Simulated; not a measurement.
**ZnO: a normal mode against strain**

A grid of calculations on ZnO (P6_3mc, No. 186; 4 atoms in the cell), to see where the energy is lowest and how it rises around there.

Program: an electronic-structure code. Level of theory: DFT PBEsol, scalar-relativistic, plane waves, PAW. These are calculated values, not measurements.

## (1) The starting structure

The structure is hexagonal, space group P6_3mc (No. 186). The conventional cell has a = 3.231 Å, b = 3.231 Å, c = 5.215 Å, α = 90.00°, β = 90.00°, γ = 120.00°. Zn (site symmetry 3m) is surrounded by 4 O at 1.97 to 1.98 Å. O (site symmetry 3m) has 4 Zn at 1.97 to 1.98 Å as nearest neighbours.

Structure file:

```
Zn O
1.0
     3.23093    0.00000    0.00000
    -1.61547    2.79807    0.00000
     0.00000    0.00000    5.21537
Zn O
2 2
Direct
  0.33333 0.66667 0.00158
  0.66667 0.33333 0.50158
  0.33333 0.66667 0.38052
  0.66667 0.33333 0.88052
```

It is the result of an earlier relaxation at this level (volume 11.79 Å³/atom; gap on the mesh: 0.70 eV).

## (2) The grid

The energy is mapped over a normal mode and a strain (zone-centre modes of the cell shown) (x along [1 0 0], y along [1 2 0], z along [0 0 1] of the conventional cell).

First coordinate, amplitude of mode 4 (88 cm⁻¹), largest displacement in the unstrained cell: 9 values from −0.262 Å. Second coordinate, equal normal strain along x, y and z: 7 values from −2.50 %.

Nothing else is relaxed (the pattern is fixed in fractional coordinates). Energies count from the relaxed high-symmetry cell. Points are written as (first, second).

The modes come from a phonon run on the reference cell, made beforehand.

The patterns, per unit of each coordinate (Å):

```
atom      x1     y1     z1
 Zn1   1.000  0.000  0.000
 Zn2  -1.000  0.000  0.000
  O3  -0.831  0.000  0.000
  O4   0.831  0.000  0.000
```

Of the runs on the grid, 7 are shown in the steps below; the others differ only in the two coordinates.

## (3) Grid point (−0.262 Å, −2.50 %)

Contents of input.yaml:

```yaml
crystal:
  lattice:
    - [3.1501585339, 0.0, 0.0]
    - [-1.5750792669, 2.7281173164, 0.0]
    - [0.0, 0.0, 5.0849839303]
  atoms:
    - { symbol: Zn, position: [0.2522421764, 0.6666666667, 0.0015754465] }
    - { symbol: Zn, position: [0.7477578236, 0.3333333333, 0.5015754465] }
    - { symbol: O, position: [0.4006865582, 0.6666666667, 0.3805245535] }
    - { symbol: O, position: [0.5993134418, 0.3333333333, 0.8805245535] }
basis:
  ecutwfc: 520.0
kpoints:
  mp_grid: { grid: [9, 9, 6] }
hamiltonian:
  xc: pbesol
  pseudopotentials: { kind: paw, paw: { folder: soft_1 } }
scf:
  occupations: { method: gaussian, width: 0.05 }
output:
  forces: true
  stress: true
  eigenvalues: true
```

Launch:

```
$ dft run input.yaml --threads 1 --pin off --max-ram 2048MiB --backend cpu --events-out ev --progress --plain --runs-dir out
```

What it wrote:

```text
Warning: <dir> the record states the generating functional pbe (its physics header spells it `PBE`), which answers neither for hamiltonian.xc's functional nor for the pbesol family's — results may be inconsistent (PPs are generated against a specific XC)
Warning: <dir> the record states the generating functional pbe (its physics header spells it `PBE`), which answers neither for hamiltonian.xc's functional nor for the pbesol family's — results may be inconsistent (PPs are generated against a specific XC)
Warning: RAYON_NUM_THREADS=1 ignored (pool sized by the plan → 1); use --threads N
Engine: dft, x86_64-unknown-linux-gnu
Pseudopotentials: kind: paw
Pseudopotential: Zn, paw, valence charge 12, recommended cutoff 420 eV (normal), <dir>
Pseudopotential: O, paw, valence charge 6, recommended cutoff 420 eV (normal), <dir>
Functional definition: PBEsol
  exchange = pbesol_x
  correlation = pbesol_c
Crystal: 4 atoms, lattice volume = 43.700 Å³
Basis set: ecut = 520 eV, 1165 PW (Γ), exchange–correlation on 48×48×80 points (8 copies of the dense FFT grid, shifted against one another)
Bands: 22, of which v1, the nominal top of the filled ones, is band 18 counted from 1 (17 counted from 0)
Symmetry: 2 space group operations
Space group: P21 (ITA 4), of the structure as read, at distance tolerance 3.5e-5 Å
k-points: 164 of 486 (time reversal used)
Non-local potential: Zn, projectors of the file, l = 0: 2, l = 1: 2, l = 2: 3, l = 3: 1
Non-local potential: O, projectors of the file, l = 0: 2, l = 1: 2, l = 2: 1
PAW form: soft (Blöchl's): semilocal exchange-correlation on the pseudo side does not see the compensation charge
PAW frozen core: Zn, regenerated for the run's functional, and the local potential with it (the file was generated under x = pbe(κ = 0.804, μ = 0.2195149727645171), c = pbe(β = 0.06672455060314922))
PAW frozen core: O, regenerated for the run's functional, and the local potential with it (the file was generated under x = pbe(κ = 0.804, μ = 0.2195149727645171), c = pbe(β = 0.06672455060314922))
PAW one-centre angular grid: Zn, 590 points (default); XC on 64 Gauss nodes
PAW one-centre angular grid: O, 110 points (default); XC on 64 Gauss nodes
Initial density: superposition of atomic densities (chi_scale 0.1, normalization cell, long waves kept (reshape's long-wave potential 0.00 eV rms))
Initial wavefunctions: pseudopotential atomic-orbital guess
Functional: x = pbesol(κ = 0.804, μ = 0.12345679012345678), c = pbesol(β = 0.046)
SCF iter   1: F=—  HF=-7684.883469 eV  |F-HF|=—  |Δ(HF+E_count)|=         —  Δρ=1.12e-1  dr2=2.88e0  ethr=3.10e-3  ⟨swp⟩=6.1  Hψ=19338  notcnv=0
preconditioner: auto → Resta (q_TF=auto, 2.642 Å⁻¹)  ε∞=6.6  [insulator: Δε(μ)=1.244 eV  Ē_g=14.218 eV  σ=0.050 eV  W_gap=1.00  n_scr=22 (ndim 8)  ℏωp=33.7 eV  f_vac=0.000  D(μ)=0.00/eV (n_scr^D=0)  ε∞_Penn≈6.6]
SCF iter   2: F=—  HF=-7684.131436 eV  |F-HF|=—  |Δ(HF+E_count)|=   7.52e-1  Δρ=2.40e-2  dr2=2.09e-1  ethr=3.10e-3  ⟨swp⟩=2.8  Hψ=8478  notcnv=0
SCF iter   3: F=—  HF=-7684.025940 eV  |F-HF|=—  |Δ(HF+E_count)|=   1.05e-1  Δρ=1.86e-2  dr2=1.31e-1  ethr=5.81e-4  ⟨swp⟩=2.0  Hψ=8200  notcnv=0
SCF iter   4: F=—  HF=-7684.018883 eV  |F-HF|=—  |Δ(HF+E_count)|=   7.06e-3  Δρ=8.27e-3  dr2=1.86e-2  ethr=3.65e-4  ⟨swp⟩=2.1  Hψ=6890  notcnv=0
SCF iter   5: F=—  HF=-7684.027416 eV  |F-HF|=—  |Δ(HF+E_count)|=   8.53e-3  Δρ=2.11e-3  dr2=2.48e-3  ethr=5.16e-5  ⟨swp⟩=2.0  Hψ=7645  notcnv=0
SCF iter   6: F=—  HF=-7684.027310 eV  |F-HF|=—  |Δ(HF+E_count)|=   1.06e-4  Δρ=8.01e-4  dr2=1.95e-4  ethr=6.88e-6  ⟨swp⟩=2.8  Hψ=6506  notcnv=0
SCF iter   7: F=—  HF=-7684.027410 eV  |F-HF|=—  |Δ(HF+E_count)|=   1.00e-4  Δρ=1.74e-4  dr2=6.63e-6  ethr=5.43e-7  ⟨swp⟩=2.8  Hψ=7184  notcnv=0
SCF iter   8: F=—  HF=-7684.027417 eV  |F-HF|=—  |Δ(HF+E_count)|=   7.36e-6  Δρ=2.49e-5  dr2=2.84e-7  ethr=1.84e-8  ⟨swp⟩=2.0  Hψ=5994  notcnv=0
SCF iter   9: F=-7684.027418 eV  HF=-7684.027418 eV  |F-HF|=3.19e-9  |Δ(HF+E_count)|=   2.45e-7  Δρ=3.72e-6  dr2=6.74e-9  ethr=2.78e-10  ⟨swp⟩=6.8  Hψ=17608  notcnv=0
SCF 1 converged in 9 iterations: F = -7684.027418 eV  dr2 = 6.74e-9
SCF converged after 9 iterations
Free energy (F): -7684.027418 eV
Harris-Foulkes:  -7684.027418 eV  (|F-HF|=3.19e-9)
Internal energy: -7684.027418 eV  (E = F + TS)
E sigma→0 (E₀):  -7684.027418 eV
Fermi energy:    8.716982 eV
--- Per-component energies (eV) ---
  E_band       = 93.932103
  E_kinetic    = 633.340551
  E_local      = -4288.534741  (includes V_loc(G=0)·N_el)
  E_nonlocal   = 1760.020935
  E_hartree    = 1604.294771
  E_xc         = -296.657879
  E_vxc        = -283.935264  (∫ρ·V_xc dr)
  E_paw        = -4040.013849  (= ΣΔE_a)
  E_vpaw       = -935.550816  (= ΣTr[D̂ρ^β])
  E_aug_tail   = 0.000546  (compensation charges beyond the density's cutoff)
  E_ewald      = -3058.143040
  E_core_change = 1.665288  (= ΣΔE_core)
  E_smearing   = -0.000000  (= −TS)
  E_closure    = -0.000000  (closes the sum)
  Σ components = -7684.027418   (vs F -7684.027418, Δ=0.00e0)
--- Forces (eV/Å), atoms counted from 1 ---
  atom   1  Zn     0.56898082     0.08618214     0.35659789
  atom   2  Zn    -0.56898082    -0.08618214     0.35659789
  atom   3  O      0.03615224     0.09867967    -0.35660280
  atom   4  O     -0.03615224    -0.09867967    -0.35660280
  max |Σ_I F_I| component: 9.81e-6 eV/Å
--- Stress (GPa, compression-positive) ---
       11.278806       1.765025       0.000000
        1.765025      12.590234       0.000000
        0.000000       0.000000       8.178727
  P = ⅓ Tr σ = 10.6826 GPa (106.826 kbar)
--- Band table (eV; the first three rows and the last of 164) ---
  k-point 0: bands = ["-10.3564", "-9.4193", "1.8345", "2.0448", "2.0719", "2.3242", "2.3594", "2.6129", "3.4654", "3.6442", "3.6973", "3.8251", "4.2112", "7.3746", "7.6764", "8.1857", "8.2418", "8.3263", "9.1077", "13.7881", "16.3630", "20.7573"]
  k-point 1: bands = ["-10.2986", "-9.4877", "1.8513", "2.0330", "2.0515", "2.3031", "2.3495", "2.5553", "3.4796", "3.6548", "3.6905", "3.8003", "4.4770", "7.3286", "7.6440", "7.8234", "8.1434", "8.2718", "9.7630", "13.4975", "16.6463", "20.8888"]
  k-point 2: bands = ["-10.1373", "-9.6699", "1.8784", "1.9902", "2.0867", "2.2684", "2.3178", "2.4115", "3.5348", "3.6713", "3.6982", "3.7364", "5.1031", "6.6979", "7.6861", "7.8161", "8.0327", "8.1231", "10.7783", "12.7729", "17.4168", "20.1274"]
  k-point 163: bands = ["-9.3683", "-9.3683", "1.6357", "1.6357", "2.6371", "2.6371", "2.8098", "2.8098", "3.7343", "3.7343", "3.7988", "3.7988", "4.7500", "4.7500", "6.1697", "6.1697", "6.8615", "6.8615", "14.3902", "14.3902", "17.0448", "17.0448"]
```

Wall time 12 s (1 thread of Intel Xeon 6975P-C (Granite Rapids), shared host); peak memory 0.54 GiB.

That is 251 meV from the zero.

## (4) The run at (−0.262 Å, 0.83 %)

Edit input.yaml of step 3 so:

```diff
@@ -2,5 +2,5 @@
   lattice:
-    - [3.1501585339, 0.0, 0.0]
-    - [-1.5750792669, 2.7281173164, 0.0]
-    - [0.0, 0.0, 5.0849839303]
+    - [3.2577485639, 0.0, 0.0]
+    - [-1.6288742819, 2.8212930155, 0.0]
+    - [0.0, 0.0, 5.2586556891]
   atoms:
```

Launch:

```
$ dft run input.yaml --threads 1 --pin off --max-ram 2048MiB --backend cpu --events-out ev --progress --plain --runs-dir out
```

What it wrote:

```text
[... 36 lines left out ...]
SCF 1 converged in 9 iterations: F = -7684.088451 eV  dr2 = 8.61e-9
SCF converged after 9 iterations
Free energy (F): -7684.088451 eV
Harris-Foulkes:  -7684.088451 eV  (|F-HF|=5.30e-9)
Internal energy: -7684.088451 eV  (E = F + TS)
E sigma→0 (E₀):  -7684.088451 eV
Fermi energy:    7.070390 eV
--- Per-component energies (eV) ---
  E_band       = 50.542110
  E_kinetic    = 626.271472
  E_local      = -4441.507362  (includes V_loc(G=0)·N_el)
  E_nonlocal   = 1759.136238
  E_hartree    = 1660.970030
  E_xc         = -294.373966
  E_vxc        = -280.913386  (∫ρ·V_xc dr)
  E_paw        = -4039.105582  (= ΣΔE_a)
  E_vpaw       = -934.386555  (= ΣTr[D̂ρ^β])
  E_aug_tail   = 0.000591  (compensation charges beyond the density's cutoff)
  E_ewald      = -2957.145160
  E_core_change = 1.665288  (= ΣΔE_core)
  E_smearing   = -0.000000  (= −TS)
  E_closure    = 0.000000  (closes the sum)
  Σ components = -7684.088451   (vs F -7684.088451, Δ=0.00e0)
--- Forces (eV/Å), atoms counted from 1 ---
  atom   1  Zn     0.53245285     0.07481549     0.19242886
  atom   2  Zn    -0.53245285    -0.07481549     0.19242886
  atom   3  O     -0.20207894     0.07970093    -0.19243503
  atom   4  O      0.20207894    -0.07970093    -0.19243503
  max |Σ_I F_I| component: 1.23e-5 eV/Å
--- Stress (GPa, compression-positive) ---
       -5.497169       0.292024       0.000000
        0.292024      -3.904438       0.000000
        0.000000       0.000000      -5.731021
  P = ⅓ Tr σ = -5.0442 GPa (-50.442 kbar)
--- Band table (eV; the first three rows and the last of 164) ---
  k-point 0: bands = ["-11.0633", "-10.3061", "0.9339", "1.0228", "1.1672", "1.2602", "1.3148", "1.4890", "2.1326", "2.2745", "2.3279", "2.4193", "2.7844", "5.9418", "6.1902", "6.6497", "6.7131", "6.7505", "7.3903", "11.8719", "14.4423", "18.7315"]
  k-point 1: bands = ["-11.0159", "-10.3605", "0.9629", "1.0158", "1.1091", "1.2432", "1.2911", "1.4461", "2.1419", "2.2830", "2.3173", "2.3993", "3.0596", "5.8736", "6.1475", "6.2950", "6.6114", "6.7052", "8.0594", "11.5949", "14.7254", "18.8520"]
  k-point 2: bands = ["-10.8843", "-10.5062", "0.9951", "1.0022", "1.0634", "1.2132", "1.2528", "1.3369", "2.1857", "2.2966", "2.3205", "2.3478", "3.6733", "5.2022", "6.1951", "6.3189", "6.5087", "6.5833", "9.0305", "10.9099", "15.4850", "18.1033"]
  k-point 163: bands = ["-10.2629", "-10.2629", "0.7725", "0.7725", "1.5379", "1.5379", "1.6910", "1.6910", "2.3587", "2.3587", "2.4070", "2.4070", "3.3633", "3.3633", "4.8539", "4.8539", "5.5062", "5.5062", "12.5841", "12.5841", "14.9769", "14.9769"]
```

Run time: 12 s. Hardware: 1 thread of Intel Xeon 6975P-C (Granite Rapids), shared host; peak memory 0.56 GiB.

That is 190 meV from the zero.

## (5) Point (−0.262 Å, 2.50 %)

Edit input.yaml of step 4 so:

```diff
@@ -2,5 +2,5 @@
   lattice:
-    - [3.2577485639, 0.0, 0.0]
-    - [-1.6288742819, 2.8212930155, 0.0]
-    - [0.0, 0.0, 5.2586556891]
+    - [3.3117051254, 0.0, 0.0]
+    - [-1.6558525627, 2.8680207685, 0.0]
+    - [0.0, 0.0, 5.3457523369]
   atoms:
```

Launch:

```
$ dft run input.yaml --threads 1 --pin off --max-ram 2048MiB --backend cpu --events-out ev --progress --plain --runs-dir out
```

What it wrote:

```text
Warning: <dir> the record states the generating functional pbe (its physics header spells it `PBE`), which answers neither for hamiltonian.xc's functional nor for the pbesol family's — results may be inconsistent (PPs are generated against a specific XC)
Warning: <dir> the record states the generating functional pbe (its physics header spells it `PBE`), which answers neither for hamiltonian.xc's functional nor for the pbesol family's — results may be inconsistent (PPs are generated against a specific XC)
Warning: RAYON_NUM_THREADS=1 ignored (pool sized by the plan → 1); use --threads N
[... 7 set-up lines as earlier in the session ...]
Crystal: 4 atoms, lattice volume = 50.774 Å³
Basis set: ecut = 520 eV, 1387 PW (Γ), exchange–correlation on 50×50×80 points (8 copies of the dense FFT grid, shifted against one another)
Bands: 22, of which v1, the nominal top of the filled ones, is band 18 counted from 1 (17 counted from 0)
[... 1 set-up line as earlier in the session ...]
Space group: P21 (ITA 4), of the structure as read, at distance tolerance 3.7e-5 Å
k-points: 164 of 486 (time reversal used)
[... 10 set-up lines as earlier in the session ...]
SCF iter   1: F=—  HF=-7684.946699 eV  |F-HF|=—  |Δ(HF+E_count)|=         —  Δρ=1.10e-1  dr2=3.28e0  ethr=3.10e-3  ⟨swp⟩=6.1  Hψ=17822  notcnv=0
preconditioner: auto → Resta (q_TF=auto, 2.576 Å⁻¹)  ε∞=6.6  [insulator: Δε(μ)=0.643 eV  Ē_g=13.231 eV  σ=0.050 eV  W_gap=1.00  n_scr=22 (ndim 8)  ℏωp=31.3 eV  f_vac=0.000  D(μ)=0.00/eV (n_scr^D=0)  ε∞_Penn≈6.6]
SCF iter   2: F=—  HF=-7684.069195 eV  |F-HF|=—  |Δ(HF+E_count)|=   8.78e-1  Δρ=2.40e-2  dr2=1.89e-1  ethr=3.10e-3  ⟨swp⟩=2.5  Hψ=8316  notcnv=0
SCF iter   3: F=—  HF=-7683.960197 eV  |F-HF|=—  |Δ(HF+E_count)|=   1.09e-1  Δρ=1.66e-2  dr2=1.14e-1  ethr=5.25e-4  ⟨swp⟩=2.0  Hψ=8200  notcnv=0
SCF iter   4: F=—  HF=-7683.956049 eV  |F-HF|=—  |Δ(HF+E_count)|=   4.15e-3  Δρ=7.46e-3  dr2=1.81e-2  ethr=3.17e-4  ⟨swp⟩=2.0  Hψ=6895  notcnv=0
SCF iter   5: F=—  HF=-7683.967798 eV  |F-HF|=—  |Δ(HF+E_count)|=   1.17e-2  Δρ=2.14e-3  dr2=3.02e-3  ethr=5.02e-5  ⟨swp⟩=2.0  Hψ=8200  notcnv=0
SCF iter   6: F=—  HF=-7683.968119 eV  |F-HF|=—  |Δ(HF+E_count)|=   3.21e-4  Δρ=8.24e-4  dr2=2.62e-4  ethr=8.40e-6  ⟨swp⟩=3.0  Hψ=6524  notcnv=0
SCF iter   7: F=—  HF=-7683.968214 eV  |F-HF|=—  |Δ(HF+E_count)|=   9.56e-5  Δρ=1.27e-4  dr2=5.40e-6  ethr=7.28e-7  ⟨swp⟩=2.1  Hψ=5854  notcnv=0
SCF iter   8: F=—  HF=-7683.968224 eV  |F-HF|=—  |Δ(HF+E_count)|=   9.69e-6  Δρ=2.38e-5  dr2=3.88e-7  ethr=1.50e-8  ⟨swp⟩=2.0  Hψ=6218  notcnv=0
SCF iter   9: F=-7683.968224 eV  HF=-7683.968224 eV  |F-HF|=3.91e-9  |Δ(HF+E_count)|=   3.47e-7  Δρ=3.36e-6  dr2=6.74e-9  ethr=2.78e-10  ⟨swp⟩=6.0  Hψ=17069  notcnv=0
SCF 1 converged in 9 iterations: F = -7683.968224 eV  dr2 = 6.74e-9
SCF converged after 9 iterations
Free energy (F): -7683.968224 eV
Harris-Foulkes:  -7683.968224 eV  (|F-HF|=3.91e-9)
Internal energy: -7683.968224 eV  (E = F + TS)
E sigma→0 (E₀):  -7683.968224 eV
Fermi energy:    6.332623 eV
--- Per-component energies (eV) ---
  E_band       = 30.573290
  E_kinetic    = 623.183328
  E_local      = -4515.264847  (includes V_loc(G=0)·N_el)
  E_nonlocal   = 1758.860788
  E_hartree    = 1688.619753
  E_xc         = -293.323927
  E_vxc        = -279.518230  (∫ρ·V_xc dr)
  E_paw        = -4038.743860  (= ΣΔE_a)
  E_vpaw       = -933.928873  (= ΣTr[D̂ρ^β])
  E_aug_tail   = 0.000585  (compensation charges beyond the density's cutoff)
  E_ewald      = -2908.965331
  E_core_change = 1.665288  (= ΣΔE_core)
  E_smearing   = -0.000000  (= −TS)
  E_closure    = 0.000000  (closes the sum)
  Σ components = -7683.968224   (vs F -7683.968224, Δ=0.00e0)
--- Forces (eV/Å), atoms counted from 1 ---
  atom   1  Zn     0.51281697     0.06995027     0.12715972
  atom   2  Zn    -0.51281697    -0.06995027     0.12715972
  atom   3  O     -0.29535023     0.07172651    -0.12716663
  atom   4  O      0.29535023    -0.07172651    -0.12716663
  max |Σ_I F_I| component: 1.38e-5 eV/Å
--- Stress (GPa, compression-positive) ---
      -11.297645      -0.246085       0.000000
       -0.246085      -9.633353       0.000000
        0.000000       0.000000     -10.494984
  P = ⅓ Tr σ = -10.4753 GPa (-104.753 kbar)
--- Band table (eV; the first three rows and the last of 164) ---
  k-point 0: bands = ["-11.3901", "-10.7112", "0.4740", "0.5372", "0.7151", "0.7552", "0.8748", "0.9571", "1.5115", "1.6372", "1.6911", "1.7668", "2.1412", "5.2996", "5.5257", "5.9596", "6.0294", "6.0487", "6.6165", "10.9929", "13.5684", "17.8023"]
  k-point 1: bands = ["-11.3474", "-10.7597", "0.5011", "0.5326", "0.6756", "0.7400", "0.8125", "0.9207", "1.5182", "1.6449", "1.6782", "1.7488", "2.4260", "5.2173", "5.4773", "5.6163", "5.9230", "6.0077", "7.2918", "10.7242", "13.8492", "17.9175"]
  k-point 2: bands = ["-11.2287", "-10.8897", "0.5217", "0.5674", "0.5897", "0.7122", "0.7506", "0.8274", "1.5571", "1.6572", "1.6797", "1.7025", "3.0366", "4.5330", "5.5286", "5.6505", "5.8239", "5.8977", "8.2393", "10.0605", "14.6000", "17.1690"]
  k-point 163: bands = ["-10.6716", "-10.6716", "0.3600", "0.3600", "1.0115", "1.0115", "1.1603", "1.1603", "1.7179", "1.7179", "1.7602", "1.7602", "2.7420", "2.7420", "4.2731", "4.2731", "4.9032", "4.9032", "11.7493", "11.7493", "14.0367", "14.0367"]
```

It took 13 s on 1 thread of Intel Xeon 6975P-C (Granite Rapids), shared host; peak memory 0.57 GiB.

On the map this point reads 310 meV.

## (6) The run at (−0.262 Å, −0.83 %)

Edit input.yaml of step 5 so:

```diff
@@ -2,5 +2,5 @@
   lattice:
-    - [3.3117051254, 0.0, 0.0]
-    - [-1.6558525627, 2.8680207685, 0.0]
-    - [0.0, 0.0, 5.3457523369]
+    - [3.2041150955, 0.0, 0.0]
+    - [-1.6020575477, 2.7748450694, 0.0]
+    - [0.0, 0.0, 5.1720805781]
   atoms:
```

Launch:

```
$ dft run input.yaml --threads 1 --pin off --max-ram 2048MiB --backend cpu --events-out ev --progress --plain --runs-dir out
```

What it wrote:

```text
[... 36 lines left out ...]
SCF 1 converged in 9 iterations: F = -7684.114055 eV  dr2 = 7.25e-9
SCF converged after 9 iterations
Free energy (F): -7684.114055 eV
Harris-Foulkes:  -7684.114055 eV  (|F-HF|=4.02e-9)
Internal energy: -7684.114055 eV  (E = F + TS)
E sigma→0 (E₀):  -7684.114055 eV
Fermi energy:    7.860713 eV
--- Per-component energies (eV) ---
  E_band       = 71.545921
  E_kinetic    = 629.634363
  E_local      = -4366.255224  (includes V_loc(G=0)·N_el)
  E_nonlocal   = 1759.513897
  E_hartree    = 1632.975087
  E_xc         = -295.479703
  E_vxc        = -282.378567  (∫ρ·V_xc dr)
  E_paw        = -4039.523703  (= ΣΔE_a)
  E_vpaw       = -934.920360  (= ΣTr[D̂ρ^β])
  E_aug_tail   = 0.000555  (compensation charges beyond the density's cutoff)
  E_ewald      = -3006.644615
  E_core_change = 1.665288  (= ΣΔE_core)
  E_smearing   = -0.000000  (= −TS)
  E_closure    = -0.000000  (closes the sum)
  Σ components = -7684.114055   (vs F -7684.114055, Δ=0.00e0)
--- Forces (eV/Å), atoms counted from 1 ---
  atom   1  Zn     0.55109580     0.08016125     0.26800842
  atom   2  Zn    -0.55109580    -0.08016125     0.26800842
  atom   3  O     -0.09291446     0.08859362    -0.26801379
  atom   4  O      0.09291446    -0.08859362    -0.26801379
  max |Σ_I F_I| component: 1.07e-5 eV/Å
--- Stress (GPa, compression-positive) ---
        1.876933       0.950753       0.000000
        0.950753       3.356106       0.000000
        0.000000       0.000000       0.364851
  P = ⅓ Tr σ = 1.8660 GPa (18.660 kbar)
--- Band table (eV; the first three rows and the last of 164) ---
  k-point 0: bands = ["-10.7207", "-9.8780", "1.3887", "1.5226", "1.6017", "1.7804", "1.8169", "2.0381", "2.7806", "2.9401", "2.9933", "3.1018", "3.4721", "6.6294", "6.9029", "7.3872", "7.4462", "7.5054", "8.2160", "12.7985", "15.3686", "19.7110"]
  k-point 1: bands = ["-10.6684", "-9.9390", "1.4127", "1.5133", "1.5574", "1.7614", "1.8050", "1.9881", "2.7924", "2.9496", "2.9846", "3.0796", "3.7408", "6.5730", "6.8658", "7.0266", "7.3471", "7.4557", "8.8784", "12.5143", "15.6528", "19.8369"]
  k-point 2: bands = ["-10.5226", "-10.1020", "1.4321", "1.4819", "1.5632", "1.7292", "1.7729", "1.8621", "2.8416", "2.9645", "2.9900", "3.0223", "4.3590", "5.9199", "6.9102", "7.0366", "7.2407", "7.3208", "9.8721", "11.8090", "16.4190", "19.0844"]
  k-point 163: bands = ["-9.8310", "-9.8310", "1.1947", "1.1947", "2.0771", "2.0771", "2.2378", "2.2378", "3.0274", "3.0274", "3.0830", "3.0830", "4.0298", "4.0298", "5.4824", "5.4824", "6.1551", "6.1551", "13.4593", "13.4593", "15.9747", "15.9747"]
```

Wall time 12 s (1 thread of Intel Xeon 6975P-C (Granite Rapids), shared host); peak memory 0.54 GiB.

Energy on the map's scale: 164 meV.

(Part 1 of 2 ends here.)
